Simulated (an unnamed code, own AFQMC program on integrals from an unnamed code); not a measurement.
**InH₃+ (doublet): quantum Monte Carlo beside coupled cluster at distance In1–H3 = 2.040 Å, def2-SVP**

Aim: compute InH₃+ (doublet) with auxiliary-field quantum Monte Carlo on the same integrals as coupled cluster, and set the energies side by side.

The runs use the unnamed code, Gaussian basis, and an in-house AFQMC program on its integrals; all values are calculated; def2-SVP, frozen cores.

Plan: Full CI; PBE (unrestricted); r2SCAN (unrestricted); PBE0 (unrestricted); B3LYP (unrestricted); wB97M-V (unrestricted); B2PLYP (unrestricted); CCSD(T) on UHF; Full CI; Full CI (quartet); CCSDT(Q) on UHF; CCSDTQ on UHF; Phaseless AFQMC, CISD trial on UHF.

3 further runs of the same task are left out: 3 that didn't finish.

### Step 1. The system

The geometry derives from a PBE0/def2-TZVP stationary point (not a proven minimum). One bond is set to the value named and the two fragments are kept rigid. No spin-orbit coupling is included. Elements past krypton take def2 core potentials.

4 atoms, charge 1, spin multiplicity 2.

Atoms are counted from 1 here; the program's logs count them from 0.

Bond lengths: In1–H3 2.040 Å, In1–H4 1.668 Å. Angles: H3–In1–H4 174.7°.

### Step 2. Full CI

in.yaml reads:

```yaml
crystal:
  periodic: [false, false, false]
  atoms:
    - {symbol: In, position_ang: [0.000000, -0.018551, 0.003721]}
    - {symbol: H, position_ang: [0.000000, 2.333288, -0.065267]}
    - {symbol: H, position_ang: [0.000000, -0.171993, -2.030500]}
    - {symbol: H, position_ang: [0.000000, -0.048097, 1.671843]}
basis:
  gaussian: {orbitals: def2-SVP}
total_charge: 1
magnetization: {spin_polarized: false, initial_magnetization: 1}
correlation: {method: fci, electrons: outside_noble_gas}
```

The run is started by

```bash
$ dft run in.yaml --threads 1 --pin off --events-out ev --progress --plain --max-ram 24576MiB --backend cuda --devices 0, --max-vram 18GiB
```

Output:

```text
Functional definition: HF
  name "HF"
  cite "Fock, Z. Phys. 61, 126 (1930) doi:10.1007/BF01340294"
  parent pbe
  exchange = exact_x
  correlation = 0
870 factors; integrals over basis functions are off by at most 2.4e-7 eV
mean field evaluation 1: about -5184.5126 eV, gradient 7.8e0 eV
mean field evaluation 2: about -5184.5287 eV, gradient 7.8e0 eV
mean field evaluation 4: about -5185.4986 eV, gradient 6.6e-1 eV
mean field evaluation 8: about -5185.5011 eV, gradient 1.8e-1 eV
mean field -5185.50149049 eV, -190.5636649164 hartree, gradient 4.2e-6 eV, S^2 0.750000; 0 other end points of the search recorded, 0 dependent functions left out
mean field evaluation 16: about -5185.3279 eV, gradient 2.8e0 eV
mean field evaluation 32: about -5184.4314 eV, gradient 5.8e0 eV
9 core orbitals not correlated: weight in the atoms' cores, before any rotation towards them, 0.995 or more for the frozen orbitals, at most 0.003 for the correlated occupied ones
reference -5185.50149049 eV, -190.5636649164 hartree; 3, 2 occupied and 29, 30 virtual orbitals, 870 factors
state -5187.43554555 eV, -190.6347401288 hartree
Total energy: -5187.43554555 eV, -190.6347401288 hartree
```

Wall time 23 s (1 × NVIDIA H100 80GB HBM3 with 1 thread of AMD EPYC 7R13 (Zen 3), shared host); peak host memory 1.5 GiB.

From the report: 1,254,272 determinants, symmetry A'.

### Step 3. PBE (unrestricted)

Changes to in.yaml since step 2:

```diff
@@ -10,3 +10,4 @@
 total_charge: 1
-magnetization: {spin_polarized: false, initial_magnetization: 1}
-correlation: {method: fci, electrons: outside_noble_gas}
+magnetization: {spin_polarized: true, initial_magnetization: 1}
+hamiltonian: {xc: {name: PBE}}
+output: {orbitals: {seedname: orbitals}}
```

The run is started by

```bash
$ dft run in.yaml --threads 1 --pin off --events-out ev --progress --plain --max-ram 8192MiB --backend cpu
```

Output:

```text
Functional definition: PBE
  name "PBE"
  cite "Perdew, Burke & Ernzerhof, Phys. Rev. Lett. 77, 3865 (1996) doi:10.1103/PhysRevLett.77.3865"
  parent pbe
  parameter kappa = 0.804
  parameter beta = 0.06672455060314922
  exchange = pbe_x(kappa = kappa, mu = beta*pi^2/3)
  correlation = pbe_c(beta = beta)
490 factors; their error is unknown
mean field evaluation 1: about -5210.1535 eV, gradient 9.3e0 eV
mean field evaluation 2: about -5210.5616 eV, gradient 7.4e0 eV
mean field evaluation 4: about -5211.0741 eV, gradient 6.8e-1 eV
mean field evaluation 8: about -5211.0741 eV, gradient 1.3e-2 eV
mean field evaluation 16: about -5211.0741 eV, gradient 1.4e-5 eV
mean field -5211.07405770 eV, -191.5034394275 hartree, gradient 1.4e-5 eV, S^2 0.751822; 0 other end points of the search recorded, 0 dependent functions left out
reference -5211.07409931 eV, -191.5034409567 hartree; 12, 11 occupied and 29, 30 virtual orbitals, 490 factors
Total energy: -5211.07409931 eV, -191.5034409567 hartree
```

It took 0.69 s on 1 thread of AMD EPYC 7R13 (Zen 3), shared host; peak memory 1.5 GiB.

From the report: ⟨S²⟩ of the determinant 0.752 (pure doublet: 0.75).

### Step 4. r2SCAN (unrestricted)

Changes to in.yaml since step 3:

```diff
@@ -11,3 +11,2 @@
 magnetization: {spin_polarized: true, initial_magnetization: 1}
-hamiltonian: {xc: {name: PBE}}
-output: {orbitals: {seedname: orbitals}}
+hamiltonian: {xc: {name: r2SCAN}}
```

Launched as before.

Output:

```text
Functional definition: r2SCAN
  name "r2SCAN"
  cite "Furness, Kaplan, Ning, Perdew & Sun, J. Phys. Chem. Lett. 11, 8208 (2020) doi:10.1021/acs.jpclett.0c02405"
  cite "Furness, Kaplan, Ning, Perdew & Sun, J. Phys. Chem. Lett. 11, 9248 (2020) doi:10.1021/acs.jpclett.0c03077"
  parent r2scan
  parameter k0 = 0.174
  parameter k1 = 0.065
  parameter a1 = 4.9479
  exchange = r2scan_x(k0 = k0, k1 = k1, a1 = a1)
  correlation = r2scan_c
490 factors; their error is unknown
mean field evaluation 1: about -5212.3052 eV, gradient 7.7e0 eV
mean field evaluation 2: about -5212.7288 eV, gradient 5.3e0 eV
mean field evaluation 4: about -5212.9925 eV, gradient 2.8e-1 eV
mean field evaluation 8: about -5212.9885 eV, gradient 9.4e-3 eV
mean field evaluation 16: about -5212.9885 eV, gradient 7.6e-5 eV
mean field -5212.98851865 eV, -191.5737945698 hartree, gradient 7.6e-5 eV, S^2 0.753926; 0 other end points of the search recorded, 0 dependent functions left out
reference -5212.98853349 eV, -191.5737951151 hartree; 12, 11 occupied and 29, 30 virtual orbitals, 490 factors
Total energy: -5212.98853349 eV, -191.5737951151 hartree
```

Wall time 1.4 s (1 thread of AMD EPYC 7R13 (Zen 3), shared host); peak memory 1.5 GiB.

From the report: ⟨S²⟩ of the determinant 0.754 (pure doublet: 0.75).

### Step 5. PBE0 (unrestricted)

Changes to in.yaml since step 4:

```diff
@@ -11,2 +11,3 @@
 magnetization: {spin_polarized: true, initial_magnetization: 1}
-hamiltonian: {xc: {name: r2SCAN}}
+hamiltonian: {xc: {name: PBE0}}
+output: {orbitals: {seedname: orbitals}}
```

Launched as before.

Output:

```text
Functional definition: PBE0
  name "PBE0"
  cite "Adamo & Barone, J. Chem. Phys. 110, 6158 (1999) doi:10.1063/1.478522"
  cite "Perdew, Burke & Ernzerhof, Phys. Rev. Lett. 77, 3865 (1996) doi:10.1103/PhysRevLett.77.3865"
  parent pbe
  parameter a = 0.25
  parameter kappa = 0.804
  parameter beta = 0.06672455060314922
  exchange = (1 - a)*pbe_x(kappa = kappa, mu = beta*pi^2/3) + a*exact_x
  correlation = pbe_c(beta = beta)
492 factors; integrals over basis functions are off by at most 6.8e-4 eV
mean field evaluation 1: about -5210.4577 eV, gradient 6.7e0 eV
mean field evaluation 2: about -5210.9359 eV, gradient 3.1e0 eV
mean field evaluation 4: about -5211.0275 eV, gradient 8.4e-1 eV
mean field evaluation 8: about -5211.0497 eV, gradient 6.9e-2 eV
mean field evaluation 16: about -5211.0499 eV, gradient 5.6e-4 eV
mean field -5211.04991037 eV, -191.5025520296 hartree, gradient 4.1e-5 eV, S^2 0.752550; 0 other end points of the search recorded, 0 dependent functions left out
reference -5211.04994089 eV, -191.5025531511 hartree; 12, 11 occupied and 29, 30 virtual orbitals, 492 factors
Total energy: -5211.04994089 eV, -191.5025531511 hartree
```

Run time: 1.2 s. Hardware: 1 thread of AMD EPYC 7R13 (Zen 3), shared host; peak memory 1.5 GiB.

From the report: ⟨S²⟩ of the determinant 0.753 (pure doublet: 0.75).

### Step 6. B3LYP (unrestricted)

Changes to in.yaml since step 5:

```diff
@@ -11,3 +11,2 @@
 magnetization: {spin_polarized: true, initial_magnetization: 1}
-hamiltonian: {xc: {name: PBE0}}
-output: {orbitals: {seedname: orbitals}}
+hamiltonian: {xc: {name: B3LYP}}
```

Same command.

Output (excerpt; [...] marks lines left out):

```text
Functional definition: B3LYP
  name "B3LYP"
  cite "Stephens, Devlin, Chabalowski & Frisch, J. Phys. Chem. 98, 11623 (1994) doi:10.1021/j100096a001"
  cite "Becke, Phys. Rev. A 38, 3098 (1988) doi:10.1103/PhysRevA.38.3098"
  cite "Lee, Yang & Parr, Phys. Rev. B 37, 785 (1988) doi:10.1103/PhysRevB.37.785"
  cite "Vosko, Wilk & Nusair, Can. J. Phys. 58, 1200 (1980) doi:10.1139/p80-159"
[...]
492 factors; integrals over basis functions are off by at most 6.8e-4 eV
[...]
mean field -5213.11203541 eV, -191.5783337272 hartree, gradient 3.0e-5 eV, S^2 0.752981; 0 other end points of the search recorded, 0 dependent functions left out
reference -5213.11226318 eV, -191.5783420975 hartree; 12, 11 occupied and 29, 30 virtual orbitals, 492 factors
Total energy: -5213.11226318 eV, -191.5783420975 hartree
```

Wall time 1.1 s (1 thread of AMD EPYC 7R13 (Zen 3), shared host); peak memory 1.5 GiB.

From the report: ⟨S²⟩ of the determinant 0.753 (pure doublet: 0.75).

### Step 7. wB97M-V (unrestricted)

Changes to in.yaml since step 6:

```diff
@@ -11,2 +11,3 @@
 magnetization: {spin_polarized: true, initial_magnetization: 1}
-hamiltonian: {xc: {name: B3LYP}}
+hamiltonian: {xc: {name: wB97M-V}}
+output: {orbitals: {seedname: orbitals}}
```

The command is unchanged.

Output (excerpt; [...] marks lines left out):

```text
Functional definition: wB97M-V
  name "wB97M-V"
  cite "Mardirossian & Head-Gordon, J. Chem. Phys. 144, 214110 (2016) doi:10.1063/1.4952647"
  cite "Becke, J. Chem. Phys. 107, 8554 (1997) doi:10.1063/1.475007"
  cite "Vydrov & Van Voorhis, J. Chem. Phys. 133, 244103 (2010) doi:10.1063/1.3521275"
  # Of w^i u^j: cxij and so on, Table III.
[...]
  gx(w, u) = 1 - cx + cx01*u + cx10*w
  gss(w, u) = css00 + css04*u^4 + css10*w + css20*w^2 + css43*w^4*u^3
  gos(w, u) = cos00 + cos10*w + (cos20 + cos21*u)*w^2 + (cos60 + cos61*u)*w^6
[...]
      + integral(e_c_pw_mod_opposite_spin*gos(b97_w_opposite, b97_u_opposite)) + vv10(b, c)
492 factors; integrals over basis functions are off by at most 6.8e-4 eV
146 factors; integrals over basis functions are off by at most 1.3e-5 eV
[...]
mean field -5209.11179693 eV, -191.4313276743 hartree, gradient 8.1e-5 eV, S^2 0.752625; 0 other end points of the search recorded, 0 dependent functions left out
reference -5209.11184509 eV, -191.4313294441 hartree; 12, 11 occupied and 29, 30 virtual orbitals, 492 factors
Total energy: -5209.11184509 eV, -191.4313294441 hartree
```

Wall time 4.1 s (1 thread of AMD EPYC 7R13 (Zen 3), shared host); peak memory 1.5 GiB.

From the report: ⟨S²⟩ of the determinant 0.753 (pure doublet: 0.75).

### Step 8. B2PLYP (unrestricted)

Changes to in.yaml since step 7:

```diff
@@ -11,3 +11,3 @@
 magnetization: {spin_polarized: true, initial_magnetization: 1}
-hamiltonian: {xc: {name: wB97M-V}}
-output: {orbitals: {seedname: orbitals}}
+hamiltonian: {xc: {name: B2PLYP}}
+correlation: {electrons: outside_noble_gas}
```

Same command.

Output (excerpt; [...] marks lines left out):

```text
Functional definition: B2PLYP
  name "B2PLYP"
  cite "Grimme, J. Chem. Phys. 124, 034108 (2006) doi:10.1063/1.2148954"
  cite "Becke, Phys. Rev. A 38, 3098 (1988) doi:10.1103/PhysRevA.38.3098"
  cite "Lee, Yang & Parr, Phys. Rev. B 37, 785 (1988) doi:10.1103/PhysRevB.37.785"
[...]
492 factors; integrals over basis functions are off by at most 6.8e-4 eV
[...]
mean field -5202.70700910 eV, -191.1959560628 hartree, gradient 5.6e-6 eV, S^2 0.755149; 2 other end points of the search recorded, 0 dependent functions left out
9 core orbitals not correlated: weight in the atoms' cores, before any rotation towards them, 0.994 or more for the frozen orbitals, at most 0.003 for the correlated occupied ones
reference -5202.70715238 eV, -191.1959613282 hartree; 3, 2 occupied and 29, 30 virtual orbitals, 492 factors
second order -1.80635366 eV of doubles, -0.00000000 eV of singles
Total energy: -5203.19486786 eV, -191.2138845418 hartree
```

Run time: 1.6 s. Hardware: 1 thread of AMD EPYC 7R13 (Zen 3), shared host; peak memory 1.5 GiB.

From the report: ⟨S²⟩ of the determinant 0.755 (pure doublet: 0.75).

### Step 9. CCSD(T) on UHF

Changes to in.yaml since step 8:

```diff
@@ -11,3 +11,2 @@
 magnetization: {spin_polarized: true, initial_magnetization: 1}
-hamiltonian: {xc: {name: B2PLYP}}
-correlation: {electrons: outside_noble_gas}
+correlation: {method: ccsd_t, electrons: outside_noble_gas, hamiltonian_folder: ham}
```

The run is started by

```bash
$ dft run in.yaml --threads 1 --pin off --events-out ev --progress --plain --max-ram 24576MiB --backend cuda --devices 0, --max-vram 18GiB
```

Output (excerpt; [...] marks lines left out):

```text
Functional definition: HF
  name "HF"
  cite "Fock, Z. Phys. 61, 126 (1930) doi:10.1007/BF01340294"
  parent pbe
[...]
492 factors; integrals over basis functions are off by at most 6.8e-4 eV
[...]
mean field -5185.51613496 eV, -190.5642030907 hartree, gradient 7.9e-6 eV, S^2 0.761418; 3 other end points of the search recorded, 0 dependent functions left out
determinant -5185.51613496 eV, -190.5642030907 hartree, with singles and doubles -5187.41993752 eV, -190.6341665445 hartree
determinant -5182.25115539 eV, -190.4442173047 hartree, with singles and doubles -5184.29430826 eV, -190.5193017875 hartree
9 core orbitals not correlated: weight in the atoms' cores, before any rotation towards them, 0.995 or more for the frozen orbitals, at most 0.003 for the correlated occupied ones
reference -5185.51613496 eV, -190.5642030907 hartree; 3, 2 occupied and 29, 30 virtual orbitals, 492 factors
second order -1.34190722 eV of doubles, -0.00000000 eV of singles
cycle   1  -1.86998708 eV  change   -8.7e-2 eV  update   1.7e-2
[...]
cycle  11  -1.87856865 eV  change   -9.3e-7 eV  update   4.2e-6
perturbative correction -0.02793498 eV, -0.0010265917 hartree
Total energy: -5187.42263859 eV, -190.6342658070 hartree
```

It took 19 s on 1 × NVIDIA H100 80GB HBM3 with 1 thread of AMD EPYC 7R13 (Zen 3), shared host; peak host memory 1.5 GiB.

From the report: ⟨S²⟩ of the determinant 0.761 (pure doublet: 0.75); correlation -1.9065 eV; T1 0.022; largest double amplitude 0.12.

This run also writes the integrals to the folder ham.

(Part 1 of 2 ends here.)
